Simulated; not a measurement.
# ErNb2: one candidate of a structure search

Where does this trial cell of ErNb2 go when cell and atoms are let free?

Program: an electronic-structure code. Level of theory: DFT PBE, scalar-relativistic, plane waves, PAW; 4f electrons in the core of a trivalent norm-conserving potential. These are calculated values, not measurements.

2 further runs of the same task are left out: 1 that didn't finish, 1 set aside as unsound or not needed.

## Step 1: The system as given

The structure is cubic, space group Fm-3m (No. 225). Conventional cell: a = 5.689 Å, b = 5.689 Å, c = 5.689 Å, α = 90.00°, β = 90.00°, γ = 90.00°. Er (site symmetry m-3m) is surrounded by 8 Nb at 2.46 Å. Around Nb (site symmetry -43m) lie 4 Er at 2.46 Å.

Structure file:

```
CELL_PARAMETERS angstrom
0.00000 2.84448 2.84448
2.84448 0.00000 2.84448
2.84448 2.84448 0.00000
ATOMIC_POSITIONS crystal
Er 0.00000 0.00000 0.00000
Nb 0.25000 0.25000 0.25000
Nb 0.75000 0.75000 0.75000
```

The cell is invented: species swapped into a database cell of ScH2 (Fm-3m, No. 225), with Er on the Sc sites and Nb on the H sites. The dimensions are guesses.

## Step 2: The guess as it stands, on a coarse mesh

Input file input.yaml:

```yaml
crystal:
  lattice:
    - [0.0, 2.84448445, 2.84448445]
    - [2.84448445, 0.0, 2.84448445]
    - [2.84448445, 2.84448445, 0.0]
  atoms:
    - { symbol: Er, position: [0.0, 0.0, 0.0] }
    - { symbol: Nb, position: [0.25, 0.25, 0.25] }
    - { symbol: Nb, position: [0.75, 0.75, 0.75] }
basis:
  ecutwfc: 770
kpoints:
  mp_grid: { grid: [6, 6, 6] }
hamiltonian:
  xc: pbe
  pseudopotentials:
    kind: paw
    paw: { Er: "pseudopotentials/pbe/nc/lanthanide_3plus/Er.nc.paw" }
scf:
  occupations: { method: gaussian, width: 0.1 }
  lower_state_search: "off"
output:
  forces: true
  stress: true
  eigenvalues: true
```

Started as:

```bash
$ dft run input.yaml --threads 1 --pin off --max-ram 2560MiB --backend cpu --events-out ev --progress --plain --runs-dir out
```

The log of the run, cut to the lines that bear on the results:

```text
Warning: RAYON_NUM_THREADS=1 ignored (pool sized by the plan → 1); use --threads N
Er: read from a norm-conserving record beside PAW files; such a site has no one-centre terms, and under a hybrid no exact exchange with its core (scaled_semilocal), whatever hamiltonian.pseudopotentials.frozen_core_exchange says
[...]
Pseudopotentials: kind: paw
Pseudopotential: Er, nc, valence charge 11, recommended cutoff 761.918815 eV (normal), <dir>
Pseudopotential: Nb, paw, valence charge 13, recommended cutoff 420 eV (normal), Nb.paw
Functional definition: PBE
[...]
Crystal: 3 atoms, lattice volume = 46.030 Å³
Basis set: ecut = 770 eV, 2229 PW (Γ), exchange–correlation on 80×80×80 points (8 copies of the dense FFT grid, shifted against one another)
Bands: 23, of which v1, the nominal top of the filled ones, is band 19 counted from 1 (18 counted from 0)
Symmetry: 48 space group operations
Space group: Fm-3m (ITA 225), of the structure as read, at distance tolerance 3.6e-5 Å
k-points: 16 of 216
[...]
SCF iter   1: F=—  HF=-10326.762064 eV  |F-HF|=—  |Δ(HF+E_count)|=         —  Δρ=1.04e-1  dr2=8.24e0  ethr=3.10e-3  ⟨swp⟩=5.4  Hψ=1669  notcnv=0
[...]
SCF iter   8: F=-10324.524127 eV  HF=-10324.524127 eV  |F-HF|=1.84e-9  |Δ(HF+E_count)|=   8.90e-8  Δρ=3.18e-6  dr2=3.10e-9  ethr=2.38e-10  ⟨swp⟩=2.9  Hψ=1355  notcnv=0
[...]
SCF converged after 8 iterations
Free energy (F): -10324.524127 eV
[...]
E sigma→0 (E₀):  -10324.515037 eV
Entropy (-TS):   -0.018179 eV (-6.060 meV/atom)
Fermi energy:    21.179796 eV
[...]
--- Forces (eV/Å), atoms counted from 1 ---
  atom   1  Er    -0.00000000     0.00000000     0.00000000
  atom   2  Nb    -0.00000000     0.00000000    -0.00000000
  atom   3  Nb     0.00000000    -0.00000000    -0.00000000
[...]
--- Stress (GPa, compression-positive) ---
       73.787780       0.000000       0.000000
        0.000000      73.787780      -0.000000
        0.000000       0.000000      73.787780
  P = ⅓ Tr σ = 73.7878 GPa (737.878 kbar)
--- Band table (eV; the first three rows and the last of 16) ---
  k-point 0: bands = ["-33.2677", "-32.7738", "-27.6952", "-9.7550", "-9.7550", "-9.7550", "-9.0918", "-9.0918", "-9.0918", "-2.2352", "-2.2352", "-2.2352", "15.8007", "16.4842", "16.4842", "20.3549", "20.3549", "20.3549", "22.3741", "22.3741", "22.3741", "26.7688", "26.7688"]
[...]
```

Run time: 6.2 s. Hardware: 1 thread of Intel Xeon at 2.50GHz (Skylake/Cascade Lake), shared host; peak memory 0.37 GiB.

Read-out: pressure 73.8 GPa, largest force 0.00 eV/Å, gap on this mesh none (metal). A cheap, loose relaxation comes first.

## Step 3: A loose first relaxation

Edit input.yaml of step 2 so:

```diff
@@ -25 +25,6 @@
   eigenvalues: true
+relax:
+  adjacent_minimum: "off"
+  f_tol: 0.04
+  max_steps: 70
+  cell: { stress_tol: 0.4 }
```

Started as:

```bash
$ dft run input.yaml --threads 1 --pin off --max-ram 2560MiB --backend cpu --events-out ev --progress --plain --runs-dir out
```

The log of the run:

```text
Warning: RAYON_NUM_THREADS=1 ignored (pool sized by the plan → 1); use --threads N
Er: read from a norm-conserving record beside PAW files; such a site has no one-centre terms, and under a hybrid no exact exchange with its core (scaled_semilocal), whatever hamiltonian.pseudopotentials.frozen_core_exchange says
Engine: dft, x86_64-unknown-linux-gnu
[... 4 set-up lines as earlier in the session ...]
  parameter kappa = 0.804
  parameter beta = 0.06672455060314922
  exchange = pbe_x(kappa = kappa, mu = beta*pi^2/3)
  correlation = pbe_c(beta = beta)
Crystal: 3 atoms, lattice volume = 46.030 Å³
Basis set: ecut = 770 eV, 2229 PW (Γ), exchange–correlation on 80×80×80 points (8 copies of the dense FFT grid, shifted against one another)
Bands: 23, of which v1, the nominal top of the filled ones, is band 19 counted from 1 (18 counted from 0)
[... 2 set-up lines as earlier in the session ...]
k-points: 16 of 216
Non-local potential: Er, projectors of the file, l = 0: 2, l = 1: 2, l = 2: 2, l = 3: 1
Non-local potential: Nb, projectors of the file, l = 0: 3, l = 1: 2, l = 2: 2, l = 3: 1
PAW form: soft (Blöchl's): semilocal exchange-correlation on the pseudo side does not see the compensation charge
PAW one-centre angular grid: Nb, 590 points (default); XC on 64 Gauss nodes
Initial density: superposition of atomic densities (chi_scale 0.1, normalization cell, long waves kept (reshape's long-wave potential 0.00 eV rms))
Initial wavefunctions: pseudopotential atomic-orbital guess
Functional: x = pbe(κ = 0.804, μ = 0.2195149727645171), c = pbe(β = 0.06672455060314922)
SCF iter   1: F=—  HF=-10326.762064 eV  |F-HF|=—  |Δ(HF+E_count)|=         —  Δρ=1.04e-1  dr2=8.24e0  ethr=3.10e-3  ⟨swp⟩=5.4  Hψ=1669  notcnv=0
preconditioner: auto → Kerker (q_TF=auto, 2.631 Å⁻¹)  [metal: Δε(μ)=0.094 eV  Ē_g=4.302 eV  σ=0.100 eV  W_gap=0.47  n_scr=14 (ndim 8)  ℏωp=19.7 eV  f_vac=0.000  D(μ)=4.17/eV (n_scr^D=58)]
SCF iter   2: F=—  HF=-10324.910056 eV  |F-HF|=—  |Δ(HF+E_count)|=    1.85e0  Δρ=4.58e-2  dr2=1.47e0  ethr=3.10e-3  ⟨swp⟩=3.8  Hψ=872  notcnv=0  defer=3
SCF iter   3: F=—  HF=-10324.531243 eV  |F-HF|=—  |Δ(HF+E_count)|=   3.79e-1  Δρ=8.84e-3  dr2=3.68e-2  ethr=3.10e-3  ⟨swp⟩=2.8  Hψ=598  notcnv=0  defer=3
SCF iter   4: F=—  HF=-10324.524407 eV  |F-HF|=—  |Δ(HF+E_count)|=   6.84e-3  Δρ=1.70e-3  dr2=2.03e-3  ethr=9.93e-5  ⟨swp⟩=2.1  Hψ=534  notcnv=0  defer=3
SCF iter   5: F=—  HF=-10324.524162 eV  |F-HF|=—  |Δ(HF+E_count)|=   2.45e-4  Δρ=5.64e-4  dr2=2.56e-4  ethr=5.48e-6  ⟨swp⟩=2.0  Hψ=469  notcnv=0  defer=3
SCF iter   6: F=—  HF=-10324.524124 eV  |F-HF|=—  |Δ(HF+E_count)|=   3.80e-5  Δρ=1.41e-4  dr2=7.20e-6  ethr=6.93e-7  ⟨swp⟩=2.0  Hψ=468  notcnv=0  defer=3
SCF iter   7: F=—  HF=-10324.524127 eV  |F-HF|=—  |Δ(HF+E_count)|=   2.21e-6  Δρ=2.09e-5  dr2=8.80e-8  ethr=2.70e-10  ⟨swp⟩=6.8  Hψ=2152  notcnv=0
SCF iter   8: F=-10324.524127 eV  HF=-10324.524127 eV  |F-HF|=1.84e-9  |Δ(HF+E_count)|=   8.90e-8  Δρ=3.18e-6  dr2=3.10e-9  ethr=2.38e-10  ⟨swp⟩=2.9  Hψ=1357  notcnv=0
SCF 1 converged in 8 iterations: F = -10324.524127 eV  dr2 = 3.10e-9
relax step   1: F+E_penalty+E_count = -10324.52412678 eV  Δ(F+E_penalty+E_count) = +0.000e0 eV  max|allowed force component| = 2.776e-17 eV/Å  Δτ_max = 0.0000 Å  P = +73.788 GPa  Ω = 46.030 Å³  (8 SCF iters, dr2 threshold 1.00e-7 eV, accepted)
Crystal: 3 atoms, lattice volume = 53.095 Å³
Basis set: ecut = 770 eV, 2637 PW (Γ), exchange–correlation on 80×80×80 points (8 copies of the dense FFT grid, shifted against one another)
Initial density: handed on by an earlier stage of this run
Initial wavefunctions: those handed on with the density
iter 1 solved again at ethr=2.31e-4 eV; its pass at ethr=3.10e-3 eV (dr2=8.54e-2 eV) is discarded
SCF iter   1: F=—  HF=-10326.927506 eV  |F-HF|=—  |Δ(HF+E_count)|=         —  Δρ=1.10e-2  dr2=8.58e-2  ethr=2.31e-4  ⟨swp⟩=1.1  Hψ=2293  notcnv=0
preconditioner: auto → Kerker (q_TF=auto, 2.569 Å⁻¹)  [metal: Δε(μ)=0.009 eV  Ē_g=3.406 eV  σ=0.100 eV  W_gap=0.05  n_scr=14 (ndim 8)  ℏωp=18.4 eV  f_vac=0.000  D(μ)=4.57/eV (n_scr^D=58)]
SCF iter   2: F=—  HF=-10326.912704 eV  |F-HF|=—  |Δ(HF+E_count)|=   1.48e-2  Δρ=6.51e-3  dr2=3.30e-2  ethr=2.31e-4  ⟨swp⟩=1.0  Hψ=368  notcnv=0
SCF iter   3: F=—  HF=-10326.902936 eV  |F-HF|=—  |Δ(HF+E_count)|=   9.77e-3  Δρ=1.15e-3  dr2=1.48e-3  ethr=8.91e-5  ⟨swp⟩=2.0  Hψ=469  notcnv=0
SCF iter   4: F=—  HF=-10326.902655 eV  |F-HF|=—  |Δ(HF+E_count)|=   2.81e-4  Δρ=4.30e-4  dr2=1.19e-4  ethr=4.01e-6  ⟨swp⟩=2.0  Hψ=463  notcnv=0
SCF iter   5: F=—  HF=-10326.902661 eV  |F-HF|=—  |Δ(HF+E_count)|=   5.44e-6  Δρ=9.83e-5  dr2=5.86e-6  ethr=3.22e-7  ⟨swp⟩=2.3  Hψ=501  notcnv=0
SCF iter   6: F=-10326.902663 eV  HF=-10326.902663 eV  |F-HF|=3.45e-8  |Δ(HF+E_count)|=   1.94e-6  Δρ=1.97e-5  dr2=1.50e-7  ethr=8.11e-10  ⟨swp⟩=4.9  Hψ=1853  notcnv=0
SCF 2 converged in 6 iterations: F = -10326.902663 eV  dr2 = 1.50e-7
relax step   2: F+E_penalty+E_count = -10326.90266288 eV  Δ(F+E_penalty+E_count) = -2.379e0 eV  max|allowed force component| = 1.218e-16 eV/Å  Δτ_max = 0.0000 Å  P = +37.342 GPa  Ω = 53.095 Å³  energy of the carried Pulay correction = -3.888e-4 eV  (6 SCF iters, dr2 threshold 3.00e-7 eV, accepted)
Crystal: 3 atoms, lattice volume = 60.849 Å³
Basis set: ecut = 770 eV, 2891 PW (Γ), exchange–correlation on 80×80×80 points (8 copies of the dense FFT grid, shifted against one another)
iter 1 solved again at ethr=3.24e-4 eV; its pass at ethr=3.10e-3 eV (dr2=1.20e-1 eV) is discarded
SCF iter   1: F=—  HF=-10328.141969 eV  |F-HF|=—  |Δ(HF+E_count)|=         —  Δρ=1.05e-2  dr2=1.20e-1  ethr=3.24e-4  ⟨swp⟩=1.0  Hψ=2296  notcnv=0
preconditioner: auto → Kerker (q_TF=auto, 2.511 Å⁻¹)  [metal: Δε(μ)=0.057 eV  Ē_g=2.917 eV  σ=0.100 eV  W_gap=0.31  n_scr=14 (ndim 8)  ℏωp=17.2 eV  f_vac=0.000  D(μ)=4.67/eV (n_scr^D=58)]
SCF iter   2: F=—  HF=-10328.120816 eV  |F-HF|=—  |Δ(HF+E_count)|=   2.12e-2  Δρ=5.82e-3  dr2=3.71e-2  ethr=3.23e-4  ⟨swp⟩=1.8  Hψ=385  notcnv=0
SCF iter   3: F=—  HF=-10328.111373 eV  |F-HF|=—  |Δ(HF+E_count)|=   9.44e-3  Δρ=1.25e-3  dr2=2.25e-3  ethr=1.00e-4  ⟨swp⟩=2.0  Hψ=470  notcnv=0
SCF iter   4: F=—  HF=-10328.110866 eV  |F-HF|=—  |Δ(HF+E_count)|=   5.07e-4  Δρ=4.39e-4  dr2=1.96e-4  ethr=6.08e-6  ⟨swp⟩=2.0  Hψ=468  notcnv=0
SCF iter   5: F=—  HF=-10328.110873 eV  |F-HF|=—  |Δ(HF+E_count)|=   6.91e-6  Δρ=1.15e-4  dr2=1.08e-5  ethr=5.31e-7  ⟨swp⟩=2.0  Hψ=457  notcnv=0
SCF iter   6: F=-10328.110877 eV  HF=-10328.110877 eV  |F-HF|=1.04e-7  |Δ(HF+E_count)|=   3.51e-6  Δρ=1.97e-5  dr2=1.81e-7  ethr=8.11e-10  ⟨swp⟩=5.0  Hψ=1939  notcnv=0
SCF 3 converged in 6 iterations: F = -10328.110877 eV  dr2 = 1.81e-7
relax step   3: F+E_penalty+E_count = -10328.11087682 eV  Δ(F+E_penalty+E_count) = -1.208e0 eV  max|allowed force component| = 7.093e-17 eV/Å  Δτ_max = 0.0000 Å  P = +14.613 GPa  Ω = 60.849 Å³  energy of the carried Pulay correction = -7.570e-4 eV  (6 SCF iters, dr2 threshold 3.00e-7 eV, accepted)
[... 11 lines left out ...]
relax step   4: F+E_penalty+E_count = -10328.44855291 eV  Δ(F+E_penalty+E_count) = -3.377e-1 eV  max|allowed force component| = 1.403e-16 eV/Å  Δτ_max = 0.0000 Å  P = +3.441 GPa  Ω = 67.135 Å³  energy of the carried Pulay correction = -1.019e-3 eV  (6 SCF iters, dr2 threshold 3.00e-7 eV, accepted)
[... 11 lines left out ...]
relax step   5: F+E_penalty+E_count = -10328.47617628 eV  Δ(F+E_penalty+E_count) = -2.762e-2 eV  max|allowed force component| = 1.164e-16 eV/Å  Δτ_max = 0.0000 Å  P = -0.139 GPa  Ω = 69.924 Å³  energy of the carried Pulay correction = -1.127e-3 eV  (6 SCF iters, dr2 threshold 3.00e-7 eV, accepted)
[... 12 lines left out ...]
relax step   6: F+E_penalty+E_count = -10328.50838771 eV  Δ(F+E_penalty+E_count) = -3.221e-2 eV  max|allowed force component| = 1.257e-16 eV/Å  Δτ_max = 0.0000 Å  P = +0.496 GPa  Ω = 69.924 Å³  stress off target by 4.96e-1 GPa  SCF on the basis re-selected at this cell (its energy is not comparable with the rows above)  (6 SCF iters)
[... 13 lines left out ...]
relax step   7: F+E_penalty+E_count = -10328.50907230 eV  Δ(F+E_penalty+E_count) = -6.846e-4 eV  max|allowed force component| = 9.637e-17 eV/Å  Δτ_max = 0.0000 Å  P = +0.029 GPa  Ω = 70.351 Å³  energy of the carried Pulay correction = -1.163e-5 eV  (6 SCF iters, dr2 threshold 3.00e-7 eV, accepted)
iter 1 solved again at ethr=1.01e-7 eV; its pass at ethr=3.10e-3 eV (dr2=3.75e-5 eV) is discarded
SCF iter   1: F=—  HF=-10328.509006 eV  |F-HF|=—  |Δ(HF+E_count)|=         —  Δρ=5.21e-6  dr2=1.31e-9  ethr=1.01e-7  ⟨swp⟩=3.4  Hψ=2689  notcnv=0
eigensolver tolerance schedule: the retry pair's looser diagonalisation over-reported the residual by 28710.64 of it (diagonalisation noise at 15.52 of the residual, at the tolerance the schedule requests for it); recorded, not acted on — ethr = c·dr2/N_el stays at c = 1.0e-1
preconditioner: auto → Kerker (q_TF=auto, 2.451 Å⁻¹)  [metal: Δε(μ)=0.007 eV  Ē_g=2.504 eV  σ=0.100 eV  W_gap=0.04  n_scr=14 (ndim 8)  ℏωp=16.0 eV  f_vac=0.000  D(μ)=5.52/eV (n_scr^D=58)]
SCF iter   2: F=—  HF=-10328.509083 eV  |F-HF|=—  |Δ(HF+E_count)|=   7.72e-5  Δρ=2.73e-6  dr2=5.50e-10  ethr=3.53e-12  ⟨swp⟩=3.4  Hψ=941  notcnv=0
iter 3 did not close the SCF: its close was put off for the readings that it lacked (scf_convergence_deferred on its scf_iter line)
SCF iter   3: F=-10328.509083 eV  HF=-10328.509083 eV  |F-HF|=2.55e-11  |Δ(HF+E_count)|=   3.57e-8  Δρ=2.82e-7  dr2=7.99e-11  ethr=1.49e-12  ⟨swp⟩=2.1  Hψ=491  notcnv=0
iter 4 did not close the SCF: its close was put off for the readings that it lacked (scf_convergence_deferred on its scf_iter line)
SCF iter   4: F=-10328.509083 eV  HF=-10328.509083 eV  |F-HF|=1.38e-10  |Δ(HF+E_count)|=  9.09e-11  Δρ=1.96e-7  dr2=1.86e-11  ethr=1.00e-12  ⟨swp⟩=1.3  Hψ=373  notcnv=0
iter 5 did not close the SCF: its close was put off for the readings that it lacked (scf_convergence_deferred on its scf_iter line)
SCF iter   5: F=-10328.509083 eV  HF=-10328.509083 eV  |F-HF|=9.09e-12  |Δ(HF+E_count)|=  1.33e-10  Δρ=7.94e-8  dr2=6.53e-12  ethr=1.00e-12  ⟨swp⟩=1.0  Hψ=368  notcnv=0
iter 6 did not close the SCF: its close was put off for the readings that it lacked (scf_convergence_deferred on its scf_iter line)
SCF iter   6: F=-10328.509083 eV  HF=-10328.509083 eV  |F-HF|=0.00e0  |Δ(HF+E_count)|=  9.09e-12  Δρ=2.92e-8  dr2=1.15e-12  ethr=1.00e-12  ⟨swp⟩=1.0  Hψ=368  notcnv=0
SCF iter   7: F=-10328.509083 eV  HF=-10328.509083 eV  |F-HF|=0.00e0  |Δ(HF+E_count)|=    0.00e0  Δρ=9.04e-9  dr2=9.00e-14  ethr=1.00e-12  ⟨swp⟩=1.0  Hψ=800  notcnv=0
SCF 8 converged in 7 iterations: F = -10328.509083 eV  dr2 = 9.00e-14
relax step   8: F+E_penalty+E_count = -10328.50908307 eV  Δ(F+E_penalty+E_count) = -1.077e-5 eV  max|allowed force component| = 1.025e-16 eV/Å  Δτ_max = 0.0000 Å  P = +0.029 GPa  Ω = 70.351 Å³  stress off target by 2.91e-2 GPa  SCF on the basis re-selected at this cell (its energy is not comparable with the rows above)  (7 SCF iters)
basis re-selected at this cell: Δ(F+E_penalty+E_count) = -1.077e-5 eV, ΔP = +0.000 GPa vs the last step (what re-selecting the basis moved, of the pressure what is left beyond the Pulay correction that the steps carried, after the strain that the cell walked since its last selection, with what the two solves' SCF thresholds leave and, on support functions, any second-order correction that the steps lacked; it is no measure of the basis error at this ecutwfc). This SCF's stress stands 2.91e-2 GPa from its target on what of the cell is left free (relax.cell.stress_tol is 4.00e-1 GPa) and its largest allowed force component is 1.03e-16 eV/Å (relax.f_tol is 4.00e-2 eV/Å): within both
SCF converged after 7 iterations
Free energy (F): -10328.509083 eV
Harris-Foulkes:  -10328.509083 eV  (|F-HF|=0.00e0)
Internal energy: -10328.481463 eV  (E = F + TS)
E sigma→0 (E₀):  -10328.495273 eV
Entropy (-TS):   -0.027620 eV (-9.207 meV/atom)
Fermi energy:    12.945745 eV
--- Per-component energies (eV) ---
  E_band       = -363.862252
  E_kinetic    = 1096.762868
  E_local      = -2413.154671  (includes V_loc(G=0)·N_el)
  E_nonlocal   = 238.800799
  E_hartree    = 780.925788
  E_xc         = -663.272070
  E_vxc        = -631.847612  (∫ρ·V_xc dr)
  E_paw        = -6147.725071  (= ΣΔE_a)
  E_vpaw       = -216.275226  (= ΣTr[D̂ρ^β])
  E_aug_tail   = 0.000002  (compensation charges beyond the density's cutoff)
  E_ewald      = -3220.819108
  E_smearing   = -0.027620  (= −TS)
  E_closure    = 0.000000  (closes the sum)
  Σ components = -10328.509083   (vs F -10328.509083, Δ=0.00e0)
--- Forces (eV/Å), atoms counted from 1 ---
  atom   1  Er    -0.00000000     0.00000000     0.00000000
  atom   2  Nb     0.00000000    -0.00000000    -0.00000000
  atom   3  Nb    -0.00000000     0.00000000     0.00000000
  max |Σ_I F_I| component: 3.24e-17 eV/Å
--- Stress (GPa, compression-positive) ---
        0.029086      -0.000000       0.000000
       -0.000000       0.029086      -0.000000
        0.000000      -0.000000       0.029086
  P = ⅓ Tr σ = 0.0291 GPa (0.291 kbar)
--- Band table (eV; the first three rows and the last of 16) ---
  k-point 0: bands = ["-41.7152", "-41.6468", "-36.1301", "-17.8886", "-17.8886", "-17.8886", "-17.6924", "-17.6924", "-17.6924", "-10.2372", "-10.2372", "-10.2372", "7.9144", "10.5338", "10.5338", "12.2479", "12.2479", "12.2479", "13.7116", "13.7116", "13.7116", "16.4164", "16.4164"]
  k-point 1: bands = ["-41.7100", "-41.6510", "-36.1323", "-17.8844", "-17.8776", "-17.8776", "-17.7070", "-17.7070", "-17.6963", "-10.2392", "-10.2303", "-10.2303", "8.3324", "10.7386", "10.7386", "11.9275", "12.3316", "12.3316", "13.5862", "13.5862", "13.9131", "15.4198", "15.4838"]
  k-point 2: bands = ["-41.6964", "-41.6626", "-36.1366", "-17.8547", "-17.8466", "-17.8466", "-17.7454", "-17.7454", "-17.7264", "-10.2410", "-10.2165", "-10.2165", "9.4214", "11.3095", "11.3095", "11.6666", "12.4289", "12.4289", "13.0490", "13.3613", "13.3613", "14.4428", "14.4428"]
  k-point 15: bands = ["-41.6836", "-41.6729", "-36.1417", "-17.9683", "-17.9188", "-17.8812", "-17.7288", "-17.6445", "-17.6299", "-10.2609", "-10.2059", "-10.1800", "10.6253", "10.7169", "10.9667", "11.6779", "12.2187", "12.8401", "13.1880", "13.6942", "13.8958", "14.2228", "14.8938"]
--- Relaxed structure (6 steps of the walk, 6 accepted, 2 SCFs on fresh bases) ---
  F+E_penalty+E_count = -10328.50908307 eV   max|allowed force component| = 1.025e-16 eV/Å   (the final SCF, on the basis selected at the relaxed cell)
  cell:  # Å, volume = 70.3511 Å³
    - [7.213136111045218e-34, 3.2765266972645075, 3.2765266972645075]
    - [3.2765266972645075, 1.8088570639801944e-33, 3.2765266972645075]
    - [3.2765266972645075, 3.2765266972645075, -1.0588820005861147e-33]
  atoms:
    - { symbol: Er, position: [2.5009466063631857e-33, -2.6380073199850824e-33, -1.1343360947266754e-33] }
    - { symbol: Nb, position: [0.25, 0.25, 0.25] }
    - { symbol: Nb, position: [0.75, 0.75, 0.75] }
```

It took 54 s on 1 thread of Intel Xeon at 2.50GHz (Skylake/Cascade Lake), shared host; peak memory 0.43 GiB.

The steps of the relaxation:

```
step  E - E(step 1) (eV/cell)  largest force component (eV/Å)  pressure (GPa)  volume (Å³)
   1                   0.0000                          0.0000           73.79        46.03
   2                  -2.3785                          0.0000           37.34        53.10
   3                  -3.5867                          0.0000           14.61        60.85
   4                  -3.9244                          0.0000            3.44        67.13
   5                  -3.9520                          0.0000           -0.14        69.92
   6                  -3.9843                          0.0000            0.50        69.92
   7                  -3.9849                          0.0000            0.03        70.35
   8                  -3.9850                          0.0000            0.03        70.35
```

Step 1 is the start. Steps 6, 8 each repeat the geometry before them on a plane-wave basis chosen anew, so the energy can jump there without any move.

Lengths and angles in the start's conventional setting:

|  | before | after | change |
| --- | --- | --- | --- |
| a (Å) | 5.689 | 6.553 | +15.2 % |
| b (Å) | 5.689 | 6.553 | +15.2 % |
| c (Å) | 5.689 | 6.553 | +15.2 % |
| volume (Å³/atom) | 15.34 | 23.45 | +52.8 % |
| shortest distance (Å) | 2.463 | 2.838 | +15.2 % |
| space group (0.01 Å) | Fm-3m | Fm-3m | same |

The run keeps the 48 symmetry operations of the start, so it could not have lowered the symmetry.

(Continued in part 2 of 2.)
